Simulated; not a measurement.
# Lu: stress in a strained cell

Aim: deform Lu (zz strain of +1 %) and compute stress, forces and field gradients with LAPW, PAW and all-electron datasets made for the crystal.

Computed with an electronic-structure code (DFT PBEsol, scalar-relativistic, unless a step's input says otherwise).

### 1 The system as given

It takes space group P6_3/mmc (No. 194, hexagonal). Conventional cell: a = 3.510 Å, b = 3.510 Å, c = 5.567 Å, α = 90.00°, β = 90.00°, γ = 120.00°. Lu (site symmetry -6m2) has 12 Lu at 3.44 to 3.51 Å as nearest neighbours.

Coordinates:

```xyz
2
Lattice="3.5099 0.0000 0.0000 -1.7549 3.0397 0.0000 0.0000 0.0000 5.5666" Properties=species:S:1:pos:R:3 pbc="T T T"
Lu    0.0000    2.0264    1.3916
Lu    1.7549    1.0132    4.1749
```

Atoms are numbered in the order of the input: Lu1, Lu2.

### 2 After the deformation

Space group P6_3/mmc before, P6_3/mmc after.

### 3 LAPW, all electrons

input.yaml reads:

```yaml
crystal:
  lattice:
    - [3.5098988894, 0.0, 0.0]
    - [-1.7549494447, 3.039661603, 0.0]
    - [0.0, 0.0, 5.622266]
  atoms:
    - { symbol: Lu, position: [0.3333333333, 0.6666666667, 0.25] }
    - { symbol: Lu, position: [0.6666666667, 0.3333333333, 0.75] }
kpoints:
  mp_grid: { grid: [13, 13, 8] }
  band_path:
    path:
      - [0.0, 0.0, 0.0]
      - [0.5, 0.0, 0.0]
      - [0.3333333333, 0.3333333333, 0.0]
      - [0.0, 0.0, 0.0]
      - [0.0, 0.0, 0.5]
      - [0.5, 0.0, 0.5]
      - [0.3333333333, 0.3333333333, 0.5]
      - [0.0, 0.0, 0.5]
      - [0.5, 0.0, 0.5]
    npoints: 5
scf:
  occupations: { method: fermi_dirac, width: 0.03 }
hamiltonian:
  xc: pbesol
  pseudopotentials: { kind: all_electron, lapw: { basis_error: 0.0005 } }
output:
  forces: true
  stress: true
  eigenvalues: true
```

Launch:

```bash
> dft run input.yaml --threads 1 --pin off --max-ram 3072MiB --backend cpu --events-out ev --progress --plain --runs-dir out
```

What it wrote, shortened:

```text
LAPW: plane waves up to 6.922 Å⁻¹, error target 5.0e-4 eV per atom; small_component_spin mean_spin; Lu in spheres of 1.733 Å, 35 of its electrons in bands, Dirac shells []
[...]
Pseudopotentials: kind: all_electron
Pseudopotential: Lu, LAPW, valence charge 35, Koelling and Harmon's equation, gaussian nucleus
Functional definition: PBEsol
[...]
Crystal: 2 atoms, lattice volume = 59.983 Å³
Basis set: ecut = 182.56104380094334 eV, 313 PW (Γ), exchange–correlation at level 2
Bands: 42, of which v1, the nominal top of the filled ones, is band 35 counted from 1 (34 counted from 0)
Symmetry: 24 space group operations
Space group: P63/mmc (ITA 194), of the structure as read, at distance tolerance 3.9e-5 Å
k-points: 105 of 1352
[...]
SCF iter   1: F=—  HF=-792244.350028 eV  |F-HF|=—  |Δ(HF+E_count)|=         —  Δρ=1.19e-2  dr2=8.84e-2  ethr=1.26e-4  ⟨swp⟩=2.9  Hψ=27915  notcnv=0
[...]
SCF iter   9: F=-792244.210321 eV  HF=-792244.210321 eV  |F-HF|=3.96e-9  |Δ(HF+E_count)|=   1.21e-8  Δρ=4.19e-6  dr2=1.40e-8  ethr=2.42e-10  ⟨swp⟩=2.0  Hψ=13656  notcnv=0
[...]
NSCF: frozen V_eff on 41 k-points
SCF converged after 9 iterations
Free energy (F): -792244.210321 eV
[...]
E sigma→0 (E₀):  -792244.205052 eV
Entropy (-TS):   -0.010538 eV (-5.269 meV/atom)
Fermi energy:    14.373097 eV
[...]
--- Forces (eV/Å), atoms counted from 1 ---
  atom   1  Lu     0.00000000    -0.00000000     0.00000000
  atom   2  Lu     0.00000000     0.00000000     0.00000000
[...]
--- Stress (GPa, compression-positive) ---
       -3.135317      -0.000000       0.000000
       -0.000000      -3.135317       0.000000
        0.000000       0.000000      -4.906864
  P = ⅓ Tr σ = -3.7258 GPa (-37.258 kbar)
--- Band table (eV; the first three rows and the last of 105) ---
[...]
```

It took 82 s on 1 thread of Arm Neoverse N1, shared host; peak memory 0.51 GiB.

Result: pressure -3.73 GPa; no gap.

### 4 Frozen-core PAW

input.yaml reads:

```yaml
crystal:
  lattice:
    - [3.5098988894, 0.0, 0.0]
    - [-1.7549494447, 3.039661603, 0.0]
    - [0.0, 0.0, 5.622266]
  atoms:
    - { symbol: Lu, position: [0.3333333333, 0.6666666667, 0.25] }
    - { symbol: Lu, position: [0.6666666667, 0.3333333333, 0.75] }
kpoints:
  mp_grid: { grid: [13, 13, 8] }
scf:
  occupations: { method: fermi_dirac, width: 0.03 }
hamiltonian:
  xc: pbesol
  pseudopotentials: { kind: paw }
output:
  forces: true
  stress: true
  eigenvalues: true
  efg: { contact_densities: true }
```

Launch:

```bash
> dft run input.yaml --threads 1 --pin off --max-ram 3072MiB --backend cpu --events-out ev --progress --plain --runs-dir out
```

What it wrote, shortened:

```text
band count auto-derived: 31 (N_el = 50.0; filled up to band 25; 30 by the electrons, moments and atoms)
Lu: output.efg is read without spin–orbit coupling, which moves field gradients at and beside such atoms by some per cent and up to a factor of two; PAW files take it under magnetization.noncollinear and magnetization.spin_orbit
[...]
Pseudopotentials: kind: paw
Pseudopotential: Lu, paw, valence charge 25, recommended cutoff 420 eV (normal)
[... 1 set-up line as earlier in the session ...]
[...]
Crystal: 2 atoms, lattice volume = 59.983 Å³
Basis set: ecut = 420 eV, 1165 PW (Γ), exchange–correlation on 48×48×80 points (8 copies of the dense FFT grid, shifted against one another)
Bands: 31, of which v1, the nominal top of the filled ones, is band 25 counted from 1 (24 counted from 0)
[... 2 set-up lines as earlier in the session ...]
[...]
SCF converged after 8 iterations
Free energy (F): -29222.902141 eV
[...]
E sigma→0 (E₀):  -29222.896872 eV
Entropy (-TS):   -0.010537 eV (-5.269 meV/atom)
Fermi energy:    13.132547 eV
[...]
--- Forces (eV/Å), atoms counted from 1 ---
  atom   1  Lu    -0.00000000    -0.00000000     0.00000000
  atom   2  Lu    -0.00000000     0.00000000     0.00000000
[...]
--- Stress (GPa, compression-positive) ---
       -3.145989      -0.000000       0.000000
       -0.000000      -3.145989       0.000000
        0.000000       0.000000      -4.917394
  P = ⅓ Tr σ = -3.7365 GPa (-37.365 kbar)
--- PAW observables at the nuclei: V_zz in 10²¹ V/m², potentials from the cell's mean, atoms counted from 1 ---
  atom   1  Lu V_zz =    +3.621342   η = 0.0000   by run symmetry: allowed
            electrostatic potential = -13868.653870 V   contact ρ = 6956128.104056 e/Å³
  atom   2  Lu V_zz =    +3.621342   η = 0.0000   by run symmetry: allowed
            electrostatic potential = -13868.653870 V   contact ρ = 6956128.104056 e/Å³
--- Band table (eV; the first three rows and the last of 105) ---
[...]
```

It took 25 s on 1 thread of Arm Neoverse N1, shared host; peak memory 0.47 GiB.

Read from it: pressure -3.74 GPa; no gap; Vzz Lu1 3.62 (η = 0.00) (10²¹ V/m²).

### 5 All-electron PAW on datasets made for the crystal

input.yaml: that of step 4 with these lines changed.

```diff
@@ -14,3 +14,3 @@
   xc: pbesol
-  pseudopotentials: { kind: paw }
+  pseudopotentials: { kind: all_electron, datasets: crystal }
 output:
```

Launch:

```bash
> dft run input.yaml --threads 1 --pin off --max-ram 3072MiB --backend cpu --events-out ev --progress --plain --runs-dir out
```

What it wrote, shortened:

```text
[...]
band count auto-derived: 35 (N_el = 50.0; filled up to band 25; 30 by the electrons, moments and atoms)
Lu: output.efg is read without spin–orbit coupling, which moves field gradients at and beside such atoms by some per cent and up to a factor of two; PAW files take it under magnetization.noncollinear and magnetization.spin_orbit
[...]
[... 1 set-up line as earlier in the session ...]
Pseudopotential: Lu, paw, valence charge 25, recommended cutoff 340 eV (normal), Koelling and Harmon's equation, gaussian nucleus
[... 1 set-up line as earlier in the session ...]
[...]
Crystal: 2 atoms, lattice volume = 59.983 Å³
Basis set: ecut = 340 eV, 845 PW (Γ), exchange–correlation on 48×48×72 points (8 copies of the dense FFT grid, shifted against one another)
Bands: 35, of which v1, the nominal top of the filled ones, is band 25 counted from 1 (24 counted from 0)
[... 1 set-up line as earlier in the session ...]
[...]
Fermi energy:    14.373048 eV
[...]
  The terms above E_closure are by the made datasets' own strengths, without shells solved beside the bands.
--- Forces (eV/Å), atoms counted from 1 ---
  atom   1  Lu    -0.00000000    -0.00000000     0.00000000
  atom   2  Lu     0.00000000     0.00000000     0.00000000
[...]
--- Stress (GPa, compression-positive) ---
       -3.135958      -0.000000       0.000000
       -0.000000      -3.135958       0.000000
        0.000000       0.000000      -4.907837
  P = ⅓ Tr σ = -3.7266 GPa (-37.266 kbar)
--- PAW observables at the nuclei: V_zz in 10²¹ V/m², potentials from the cell's mean, atoms counted from 1 ---
  atom   1  Lu V_zz =    +3.697653   η = 0.0000   by run symmetry: allowed
            electrostatic potential = -13865.981755 V   contact ρ = 6953006.840674 e/Å³
  atom   2  Lu V_zz =    +3.697653   η = 0.0000   by run symmetry: allowed
            electrostatic potential = -13865.981755 V   contact ρ = 6953006.840674 e/Å³
--- Band table (eV; the first three rows and the last of 105) ---
[...]
```

Run time: 54 s. Hardware: 1 thread of Arm Neoverse N1, shared host; peak memory 0.79 GiB.

Read from it: pressure -3.73 GPa; no gap; Vzz Lu1 3.70 (η = 0.00) (10²¹ V/m²).

### 6 Side by side

Stress (GPa, compression positive):

```
          method     xx     yy     zz    yz    xz    xy
            LAPW  -3.14  -3.14  -4.91  0.00  0.00  0.00
             PAW  -3.15  -3.15  -4.92  0.00  0.00  0.00
crystal datasets  -3.14  -3.14  -4.91  0.00  0.00  0.00
```

| method | pressure (GPa) | Vzz Lu1 (10²¹ V/m²) | SCF cycles, all passes |
| --- | --- | --- | --- |
| LAPW | -3.73 | – | 9 |
| PAW | -3.74 | 3.62 | 8 |
| crystal datasets | -3.73 | 3.70 | 9 |

### 7 What came out

```
                                 quantity                                              value
                                 pressure  LAPW -3.73, PAW -3.74, crystal datasets -3.73 GPa
largest shear or deviatoric stress (LAPW)                                           1.18 GPa
```

**Reading.** The largest part of the stress beyond the pressure is 1.18 GPa in size, in the zz component; the atoms are carried along and not relaxed. No run of the undeformed cell stands beside it, so the pressure holds what the given cell had before the change. PAW: stress within 0.01 GPa of LAPW. Crystal datasets: stress within 0.01 GPa of LAPW. Spin-orbit coupling is left out, though the cell holds Lu; in elements this heavy it can shift bands and gaps by tenths of an eV.
